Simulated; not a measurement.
# CO on a W(110) slab cut from the Im-3m phase: a line through an energy map

How does the energy of CO on a W(110) slab cut from the Im-3m phase (12 atoms of substrate and one adsorbate in a 2 × 2 cell) vary with height of C13 above the plane of W9, at position of C13 along the diagonal of the surface cell, from above W9 = 1.06 Å?

The COD cell was measured well above room temperature, so it is larger than a cold one.

Method: DFT PBE, scalar-relativistic, plane waves, PAW.

## (1) The structure to begin with

It takes space group Cm (No. 8, monoclinic). Conventional cell: a = 6.367 Å, b = 9.005 Å, c = 22.506 Å, α = 90.00°, β = 90.00°, γ = 90.00°. W (site symmetry m) has 6 W at 2.70 to 2.76 Å in its first shell of neighbours. Around W (site symmetry 1) lie 6 W at 2.70 to 2.76 Å. W (site symmetry m) has 8 W at 2.70 to 2.76 Å in its first shell of neighbours. Around W (site symmetry 1) lie 8 W at 2.70 to 2.76 Å. Around W (site symmetry m) lie 1 C at 2.08 Å. W (site symmetry 1) is surrounded by 6 W at 2.70 to 2.76 Å and 1 C at 2.92 Å. Only part of the 11 independent sites is listed.

Coordinates:

```xyz
14
Lattice="5.5143 0.0000 0.0000 -1.8381 5.1990 0.0000 0.0000 0.0000 22.5062" Properties=species:S:1:pos:R:3 pbc="T T T"
W     0.9191    1.2997    4.0000
W     0.0000    3.8992    4.0000
W     3.6762    1.2997    4.0000
W     2.7572    3.8992    4.0000
W     0.0000    0.0000    6.1781
W    -0.9191    2.5995    6.1781
W     2.7572    0.0000    6.1781
W     1.8381    2.5995    6.1781
W     0.9191    1.2997    8.3562
W     0.0000    3.8992    8.3562
W     3.6762    1.2997    8.3562
W     2.7572    3.8992    8.3562
C     1.5318    2.1662   10.1462
O     1.5318    2.1662   11.2962
```

This is the geometry of the first run shown, built on a cell relaxed beforehand with the same method.

## (2) Plan of the line

Atoms count from 1 in the order of the input.

CO is moved along a line over the surface and along the normal, above a rigid substrate.

First coordinate, position of C13 along the diagonal of the surface cell, from above W9: 6 values from 0.00 to 2.65 Å, periodic. Second coordinate, height of C13 above the plane of W9: 7 values from 1.39 to 4.19 Å.

Nothing else is relaxed. Points are written as (first, second).

## (3) The run at (1.06 Å, 1.79 Å)

A dipole layer in the vacuum cancels the field that periodic copies would set up if the slab's two faces differ.

The input, input.yaml:

```yaml
crystal:
  lattice:
    - [5.5143287196, 0.0, 0.0]
    - [-1.8381095732, 5.1989589751, 0.0]
    - [0.0, 0.0, 22.5062160745]
  atoms:
    - { symbol: W, position: [0.25, 0.25, 0.1777286767] }
    - { symbol: W, position: [0.25, 0.75, 0.1777286767] }
    - { symbol: W, position: [0.75, 0.25, 0.1777286767] }
    - { symbol: W, position: [0.75, 0.75, 0.1777286767] }
    - { symbol: W, position: [0.0, 0.0, 0.274508017] }
    - { symbol: W, position: [0.0, 0.5, 0.274508017] }
    - { symbol: W, position: [0.5, 0.0, 0.274508017] }
    - { symbol: W, position: [0.5, 0.5, 0.274508017] }
    - { symbol: W, position: [0.25, 0.25, 0.3712848062] }
    - { symbol: W, position: [0.25, 0.75, 0.3712848062] }
    - { symbol: W, position: [0.75, 0.25, 0.3712848062] }
    - { symbol: W, position: [0.75, 0.75, 0.3712848062] }
    - { symbol: C, position: [0.4166666667, 0.4166666667, 0.4508183891] }
    - { symbol: O, position: [0.4166666667, 0.4166666667, 0.5019153836] }
basis:
  ecutwfc: 420
kpoints:
  mp_grid: { grid: [5, 5, 1] }
hamiltonian:
  xc: pbe
  pseudopotentials: { kind: paw, paw: { folder: soft_1 } }
scf:
  occupations: { method: gaussian, width: 0.1 }
output:
  forces: true
  eigenvalues: true
efield:
  axis: 3
  dipole_correction: true
  ramp_width: 0.04
```

On the command line:

```console
$ dft run input.yaml --threads 4 --pin off --max-ram 12288MiB --backend cpu --events-out ev --progress --plain --runs-dir out
```

Standard output, shortened:

```text
Warning: RAYON_NUM_THREADS=4 ignored (pool sized by the plan → 4); use --threads N
[...]
Pseudopotentials: kind: paw
Pseudopotential: W, paw, valence charge 14, recommended cutoff 420 eV (normal), <dir>
Pseudopotential: C, paw, valence charge 4, recommended cutoff 420 eV (normal), <dir>
Pseudopotential: O, paw, valence charge 6, recommended cutoff 420 eV (normal), <dir>
Functional definition: PBE
[...]
Crystal: 14 atoms, lattice volume = 645.226 Å³
Basis set: ecut = 420 eV, 12587 PW (Γ), exchange–correlation on 80×80×320 points (8 copies of the dense FFT grid, shifted against one another)
Bands: 107, of which v1, the nominal top of the filled ones, is band 89 counted from 1 (88 counted from 0)
Symmetry: 2 space group operations
Space group: Cm (ITA 8), of the structure as read, at distance tolerance 8.6e-5 Å
k-points: 9 of 25 (time reversal used)
[...]
SCF iter   1: F=—  HF=-125443.334512 eV  |F-HF|=—  |Δ(HF+E_count)|=         —  Δρ=4.52e-2  dr2=3.36e1  ethr=3.10e-3  p=-0.000 e·Å  D=-1.06e-7 V/Å  ΔV_dip=0.00 eV  dr2_dipole=1.42e0  V_vac-E_F(+/−)=7.04/7.04 eV  ⟨swp⟩=8.2  Hψ=4729  notcnv=0
[...]
SCF iter  11: F=-125437.140961 eV  HF=-125437.140961 eV  |F-HF|=8.01e-8  |Δ(HF+E_count)|=   2.36e-7  Δρ=1.57e-6  dr2=2.33e-8  ethr=5.62e-11  p=-0.124 e·Å  D=-3.48e-2 V/Å  ΔV_dip=0.78 eV  dr2_dipole=9.13e-12  V_vac-E_F(+/−)=5.66/4.87 eV  ⟨swp⟩=17.6  Hψ=5101  notcnv=0
[...]
SCF converged after 11 iterations
Free energy (F): -125437.140961 eV
[...]
E sigma→0 (E₀):  -125437.113716 eV
Entropy (-TS):   -0.054492 eV (-3.892 meV/atom)
Fermi energy:    3.262323 eV
Dipole field:    D = -0.034844 V/Å  (p = -0.124245 e·Å, saw-weighted, corrected)
Work function:   Φ+ = 5.6568 eV   Φ− = 4.8726 eV
Levels:          The Fermi level and band energies are counted from a zero that moves with the ramp; work functions are not
[...]
--- Forces (eV/Å), atoms counted from 1 ---
  atom   1  W      0.01043984     0.01476416     0.11778071
  atom   2  W     -0.13846281     0.03252324    -0.09936251
  atom   3  W      0.07681747    -0.11970291    -0.09936251
  atom   4  W      0.11361918     0.16068178     0.14399899
  atom   5  W     -0.30381554    -0.42966006    -0.73272066
  atom   6  W     -0.05426736    -0.09265863    -0.01897670
  atom   7  W     -0.06927027    -0.08204997    -0.01897670
  atom   8  W      0.12642628     0.17879376    -0.35897641
[...]
--- Band table (eV; the first three rows and the last of 9) ---
[...]
```

Wall time 38 s (4 threads of Arm Neoverse N1, shared host); peak memory 1.7 GiB.

This gives work function 5.66 eV (top face), 4.87 eV (bottom face); dipole along +c -0.124 e·Å per cell.

## (4) The run at (1.06 Å, 2.19 Å)

Edit input.yaml of step 3 so:

```diff
@@ -18,4 +18,4 @@
     - { symbol: W, position: [0.75, 0.75, 0.3712848062] }
-    - { symbol: C, position: [0.4166666667, 0.4166666667, 0.4508183891] }
-    - { symbol: O, position: [0.4166666667, 0.4166666667, 0.5019153836] }
+    - { symbol: C, position: [0.4166666667, 0.4166666667, 0.4685912567] }
+    - { symbol: O, position: [0.4166666667, 0.4166666667, 0.5196882513] }
 basis:
```

On the command line:

```console
$ dft run input.yaml --threads 4 --pin off --max-ram 12288MiB --backend cpu --events-out ev --progress --plain --runs-dir out
```

Standard output, shortened:

```text
Warning: RAYON_NUM_THREADS=4 ignored (pool sized by the plan → 4); use --threads N
[...]
[... 5 set-up lines as earlier in the session ...]
[...]
Crystal: 14 atoms, lattice volume = 645.226 Å³
Basis set: ecut = 420 eV, 12587 PW (Γ), exchange–correlation on 80×80×320 points (8 copies of the dense FFT grid, shifted against one another)
Bands: 107, of which v1, the nominal top of the filled ones, is band 89 counted from 1 (88 counted from 0)
[... 2 set-up lines as earlier in the session ...]
k-points: 9 of 25 (time reversal used)
[...]
SCF converged after 10 iterations
Free energy (F): -125436.489309 eV
[...]
E sigma→0 (E₀):  -125436.456733 eV
Entropy (-TS):   -0.065154 eV (-4.654 meV/atom)
Fermi energy:    3.461033 eV
Dipole field:    D = -0.011590 V/Å  (p = -0.041328 e·Å, saw-weighted, corrected)
Work function:   Φ+ = 5.1515 eV   Φ− = 4.8907 eV
Levels:          The Fermi level and band energies are counted from a zero that moves with the ramp; work functions are not
[...]
--- Forces (eV/Å), atoms counted from 1 ---
  atom   1  W      0.03225264     0.04561213     0.02265673
  atom   2  W     -0.11969349     0.01909857    -0.05621587
  atom   3  W      0.05790413    -0.10648191    -0.05621587
  atom   4  W      0.05895608     0.08337648     0.06895002
  atom   5  W     -0.20342017    -0.28767957    -0.30941598
  atom   6  W     -0.02192829    -0.07353238    -0.06684474
  atom   7  W     -0.06201756    -0.04518498    -0.06684474
  atom   8  W      0.08016594     0.11337177    -0.22095125
[...]
--- Band table (eV; the first three rows and the last of 9) ---
[...]
```

It took 34 s on 4 threads of Arm Neoverse N1, shared host; peak memory 1.7 GiB.

From the log: work function 5.15 eV (top face), 4.89 eV (bottom face); dipole along +c -0.041 e·Å per cell.

## (5) The run at (1.06 Å, 2.59 Å)

Edit input.yaml of step 4 so:

```diff
@@ -18,4 +18,4 @@
     - { symbol: W, position: [0.75, 0.75, 0.3712848062] }
-    - { symbol: C, position: [0.4166666667, 0.4166666667, 0.4685912567] }
-    - { symbol: O, position: [0.4166666667, 0.4166666667, 0.5196882513] }
+    - { symbol: C, position: [0.4166666667, 0.4166666667, 0.4863641244] }
+    - { symbol: O, position: [0.4166666667, 0.4166666667, 0.5374611189] }
 basis:
```

On the command line:

```console
$ dft run input.yaml --threads 4 --pin off --max-ram 12288MiB --backend cpu --events-out ev --progress --plain --runs-dir out
```

Standard output, shortened:

```text
[...]
SCF converged after 11 iterations
Free energy (F): -125435.842962 eV
[...]
E sigma→0 (E₀):  -125435.807290 eV
Entropy (-TS):   -0.071344 eV (-5.096 meV/atom)
Fermi energy:    3.642599 eV
Dipole field:    D = 0.007522 V/Å  (p = 0.026821 e·Å, saw-weighted, corrected)
Work function:   Φ+ = 4.7120 eV   Φ− = 4.8812 eV
Levels:          The Fermi level and band energies are counted from a zero that moves with the ramp; work functions are not
[...]
--- Forces (eV/Å), atoms counted from 1 ---
  atom   1  W      0.04362189     0.06169067    -0.04757738
  atom   2  W     -0.07088287     0.01041654    -0.03711453
  atom   3  W      0.03344843    -0.06335683    -0.03711453
  atom   4  W     -0.00264672    -0.00374303    -0.00075735
  atom   5  W     -0.09826754    -0.13897129     0.10575911
  atom   6  W      0.00944179    -0.02350777    -0.06225681
  atom   7  W     -0.02531060     0.00106589    -0.06225681
  atom   8  W      0.02354291     0.03329470    -0.08556863
[...]
--- Band table (eV; the first three rows and the last of 9) ---
[...]
```

It took 38 s on 4 threads of Arm Neoverse N1, shared host; peak memory 1.7 GiB.

This gives work function 4.71 eV (top face), 4.88 eV (bottom face); dipole along +c 0.027 e·Å per cell.

## (6) Point (1.06 Å, 2.99 Å)

Edit input.yaml of step 5 so:

```diff
@@ -18,4 +18,4 @@
     - { symbol: W, position: [0.75, 0.75, 0.3712848062] }
-    - { symbol: C, position: [0.4166666667, 0.4166666667, 0.4863641244] }
-    - { symbol: O, position: [0.4166666667, 0.4166666667, 0.5374611189] }
+    - { symbol: C, position: [0.4166666667, 0.4166666667, 0.5041369921] }
+    - { symbol: O, position: [0.4166666667, 0.4166666667, 0.5552339866] }
 basis:
```

On the command line:

```console
$ dft run input.yaml --threads 4 --pin off --max-ram 12288MiB --backend cpu --events-out ev --progress --plain --runs-dir out
```

Standard output, shortened:

```text
[...]
SCF converged after 11 iterations
Free energy (F): -125435.630704 eV
[...]
E sigma→0 (E₀):  -125435.596970 eV
Entropy (-TS):   -0.067468 eV (-4.819 meV/atom)
Fermi energy:    3.707345 eV
Dipole field:    D = 0.014481 V/Å  (p = 0.051637 e·Å, saw-weighted, corrected)
Work function:   Φ+ = 4.5517 eV   Φ− = 4.8776 eV
Levels:          The Fermi level and band energies are counted from a zero that moves with the ramp; work functions are not
[...]
--- Forces (eV/Å), atoms counted from 1 ---
  atom   1  W      0.03540760     0.05007390    -0.01673065
  atom   2  W     -0.02817063    -0.00480179    -0.02195138
  atom   3  W      0.00486304    -0.02816013    -0.02195138
  atom   4  W     -0.01336532    -0.01890142     0.00553469
  atom   5  W     -0.04817724    -0.06813290     0.17709470
  atom   6  W      0.01073550     0.00673641    -0.02238881
  atom   7  W      0.00277264     0.01236700    -0.02238881
  atom   8  W      0.00434059     0.00613852    -0.03592642
[...]
--- Band table (eV; the first three rows and the last of 9) ---
[...]
```

It took 36 s on 4 threads of Arm Neoverse N1, shared host; peak memory 1.7 GiB.

This gives work function 4.55 eV (top face), 4.88 eV (bottom face); dipole along +c 0.052 e·Å per cell.

## (7) Changing settings: basis.precision f64, eigensolver.kind davidson, ecutwfc left out

Edit input.yaml of step 6 so:

```diff
@@ -21,3 +21,3 @@
 basis:
-  ecutwfc: 420
+  precision: f64
 kpoints:
@@ -29,2 +29,3 @@
   occupations: { method: gaussian, width: 0.1 }
+  eigensolver: { kind: davidson }
 output:
```

On the command line:

```console
$ dft run input.yaml --threads 4 --pin off --max-ram 12288MiB --backend cpu --events-out ev --progress --plain --runs-dir out
```

Standard output, shortened:

```text
Warning: RAYON_NUM_THREADS=4 ignored (pool sized by the plan → 4); use --threads N
[...]
[... 5 set-up lines as earlier in the session ...]
[...]
Crystal: 14 atoms, lattice volume = 645.226 Å³
Basis set: ecut = 420 eV, 12587 PW (Γ), exchange–correlation on 80×80×320 points (8 copies of the dense FFT grid, shifted against one another)
Bands: 107, of which v1, the nominal top of the filled ones, is band 89 counted from 1 (88 counted from 0)
[... 2 set-up lines as earlier in the session ...]
k-points: 9 of 25 (time reversal used)
[...]
SCF converged after 11 iterations
Free energy (F): -125435.630704 eV
[...]
E sigma→0 (E₀):  -125435.596970 eV
Entropy (-TS):   -0.067468 eV (-4.819 meV/atom)
Fermi energy:    3.707354 eV
Dipole field:    D = 0.014487 V/Å  (p = 0.051657 e·Å, saw-weighted, corrected)
Work function:   Φ+ = 4.5516 eV   Φ− = 4.8776 eV
Levels:          The Fermi level and band energies are counted from a zero that moves with the ramp; work functions are not
[...]
--- Forces (eV/Å), atoms counted from 1 ---
  atom   1  W      0.03541624     0.05008613    -0.01674031
  atom   2  W     -0.02816162    -0.00480804    -0.02195850
  atom   3  W      0.00485414    -0.02815371    -0.02195850
  atom   4  W     -0.01337466    -0.01891462     0.00553608
  atom   5  W     -0.04818282    -0.06814080     0.17710651
  atom   6  W      0.01072889     0.00674167    -0.02238585
  atom   7  W      0.00277982     0.01236252    -0.02238585
  atom   8  W      0.00434578     0.00614586    -0.03595704
[...]
--- Band table (eV; the first three rows and the last of 9) ---
[...]
```

Run time: 79 s. Hardware: 4 threads of Arm Neoverse N1, shared host; peak memory 1.7 GiB.

| run | ending | energy change | gap (eV) | force (eV/Å) | cycles | time |
| --- | --- | --- | --- | --- | --- | --- |
| step 6 | converged | 0 | 0.00 | 1.20 | 11 | 36 s |
| variant | converged | 0.0 meV/atom | 0.00 | 1.20 | 11 | 79 s |

Energy and cycle count are those of the reference, so the change (arithmetic precision and solver) left the result and the number of cycles as they were. Cost: 79 s against 36 s.

## (8) Point (1.06 Å, 3.49 Å)

Edit input.yaml of step 6 so:

```diff
@@ -18,4 +18,4 @@
     - { symbol: W, position: [0.75, 0.75, 0.3712848062] }
-    - { symbol: C, position: [0.4166666667, 0.4166666667, 0.5041369921] }
-    - { symbol: O, position: [0.4166666667, 0.4166666667, 0.5552339866] }
+    - { symbol: C, position: [0.4166666667, 0.4166666667, 0.5263530766] }
+    - { symbol: O, position: [0.4166666667, 0.4166666667, 0.5774500712] }
 basis:
```

On the command line:

```console
$ dft run input.yaml --threads 4 --pin off --max-ram 12288MiB --backend cpu --events-out ev --progress --plain --runs-dir out
```

Standard output, shortened:

```text
Warning: RAYON_NUM_THREADS=4 ignored (pool sized by the plan → 4); use --threads N
[...]
[... 5 set-up lines as earlier in the session ...]
[...]
Crystal: 14 atoms, lattice volume = 645.226 Å³
Basis set: ecut = 420 eV, 12587 PW (Γ), exchange–correlation on 80×80×320 points (8 copies of the dense FFT grid, shifted against one another)
Bands: 107, of which v1, the nominal top of the filled ones, is band 89 counted from 1 (88 counted from 0)
[... 2 set-up lines as earlier in the session ...]
k-points: 9 of 25 (time reversal used)
[...]
SCF converged after 11 iterations
Free energy (F): -125435.621573 eV
[...]
E sigma→0 (E₀):  -125435.588790 eV
Entropy (-TS):   -0.065565 eV (-4.683 meV/atom)
Fermi energy:    3.698281 eV
Dipole field:    D = 0.013040 V/Å  (p = 0.046496 e·Å, saw-weighted, corrected)
Work function:   Φ+ = 4.5723 eV   Φ− = 4.8657 eV
Levels:          The Fermi level and band energies are counted from a zero that moves with the ramp; work functions are not
[...]
--- Forces (eV/Å), atoms counted from 1 ---
  atom   1  W      0.01423590     0.02013261     0.00409805
  atom   2  W     -0.00513650    -0.00447288     0.00386164
  atom   3  W     -0.00250491    -0.00633370     0.00386164
  atom   4  W     -0.00735541    -0.01040212     0.01184739
  atom   5  W     -0.01453207    -0.02055145     0.09216229
  atom   6  W      0.00626098     0.00688659    -0.00539944
  atom   7  W      0.00440575     0.00819844    -0.00539944
  atom   8  W     -0.00251417    -0.00355558    -0.01442861
[...]
--- Band table (eV; the first three rows and the last of 9) ---
[...]
```

It took 39 s on 4 threads of Arm Neoverse N1, shared host; peak memory 1.7 GiB.

This gives work function 4.57 eV (top face), 4.87 eV (bottom face); dipole along +c 0.046 e·Å per cell.

## (9) The run at (1.06 Å, 4.19 Å)

Edit input.yaml of step 8 so:

```diff
@@ -18,4 +18,4 @@
     - { symbol: W, position: [0.75, 0.75, 0.3712848062] }
-    - { symbol: C, position: [0.4166666667, 0.4166666667, 0.5263530766] }
-    - { symbol: O, position: [0.4166666667, 0.4166666667, 0.5774500712] }
+    - { symbol: C, position: [0.4166666667, 0.4166666667, 0.5574555951] }
+    - { symbol: O, position: [0.4166666667, 0.4166666667, 0.6085525896] }
 basis:
```

On the command line:

```console
$ dft run input.yaml --threads 4 --pin off --max-ram 12288MiB --backend cpu --events-out ev --progress --plain --runs-dir out
```

Standard output, shortened:

```text
Warning: RAYON_NUM_THREADS=4 ignored (pool sized by the plan → 4); use --threads N
[...]
[... 5 set-up lines as earlier in the session ...]
[...]
Crystal: 14 atoms, lattice volume = 645.226 Å³
Basis set: ecut = 420 eV, 12587 PW (Γ), exchange–correlation on 80×80×320 points (8 copies of the dense FFT grid, shifted against one another)
Bands: 107, of which v1, the nominal top of the filled ones, is band 89 counted from 1 (88 counted from 0)
[... 2 set-up lines as earlier in the session ...]
k-points: 9 of 25 (time reversal used)
[...]
WARN: efield: at this solve's end the planar-averaged density reaches 1.00e-5 e/Å³ inside the ramp window [0.8287, 0.9576] (bound 1e-5 e/Å³), and -6.35e-7 e/Å³ on another of its planes; the window's nearer edge stands 4.95 Å from this solve's nearest atom along the axis. Its work [...]
SCF converged after 11 iterations
Free energy (F): -125435.642982 eV
[...]
E sigma→0 (E₀):  -125435.610350 eV
Entropy (-TS):   -0.065263 eV (-4.662 meV/atom)
Fermi energy:    3.673921 eV
Dipole field:    D = 0.009584 V/Å  (p = 0.034173 e·Å, saw-weighted, corrected)
Work function:   Φ+ = 4.6338 eV   Φ− = 4.8493 eV
Levels:          The Fermi level and band energies are counted from a zero that moves with the ramp; work functions are not
Vacuum region:   at the solve's end the planar-averaged density reaches 1.00e-5 e/Å³ inside the ramp window [0.8287, 0.9576] (bound 1e-5 e/Å³), and -6.35e-7 e/Å³ on another of its planes
[...]
--- Forces (eV/Å), atoms counted from 1 ---
  atom   1  W      0.00304894     0.00431185     0.01381116
  atom   2  W      0.00023751    -0.00133417     0.01391937
  atom   3  W     -0.00133704    -0.00022079     0.01391937
  atom   4  W     -0.00207292    -0.00293156     0.01592690
  atom   5  W     -0.00193260    -0.00273311     0.02330729
  atom   6  W      0.00130111     0.00098790    -0.00132220
  atom   7  W      0.00049769     0.00155600    -0.00132220
  atom   8  W     -0.00059865    -0.00084662    -0.00639838
[...]
--- Band table (eV; the first three rows and the last of 9) ---
[...]
```

Wall time 34 s (4 threads of Arm Neoverse N1, shared host); peak memory 1.7 GiB.

This gives work function 4.63 eV (top face), 4.85 eV (bottom face); dipole along +c 0.034 e·Å per cell.

## (10) Results

| height of C13 above the plane of W9 (Å) | step | energy (eV) | slope (eV per Å) | work function of the top face (eV) | dipole moment (e·Å) |
| --- | --- | --- | --- | --- | --- |
| 1.79 | 3 | 0.00 | 0.38 | 5.66 | −0.124 |
| 2.19 | 4 | 0.65 | 2.08 | 5.15 | −0.041 |
| 2.59 | 5 | 1.30 | 1.02 | 4.71 | 0.027 |
| 2.99 | 6 | 1.51 | 0.17 | 4.55 | 0.052 |
| 3.49 | 8 | 1.52 | −0.04 | 4.57 | 0.046 |
| 4.19 | 9 | 1.50 | −0.01 | 4.63 | 0.034 |

Energies count from the lowest point of the line. Slopes come from the forces (and the stress, where the cell changes), not from differences of energies.

| run | outcome |
| --- | --- |
| step 7, run with basis.precision f64, eigensolver.kind davidson, ecutwfc left out (against step 6) | 0.0 meV/atom |

What this shows: The energy is lowest at the end of the line, 1.79 Å, so the minimum along this coordinate may lie outside the range. The highest point computed, at 3.49 Å, lies 1.52 eV above the lowest. This is one cut through a surface in two coordinates; the map's lowest point lies off it. The host is rigid and the atom is kept to this plane, so wells and barriers of the map are not those of diffusion. The runs have no spin polarisation; an open-shell atom or a torn bond's fragment regains its moment more than about 2.3 Å from its partners, so points where that holds lie too high, by up to some tenths of an eV; an intact closed-shell molecule is not affected. Spin-orbit coupling is left out for W. Spin polarisation is off in the runs that give these values; a magnetic solution could lie lower.
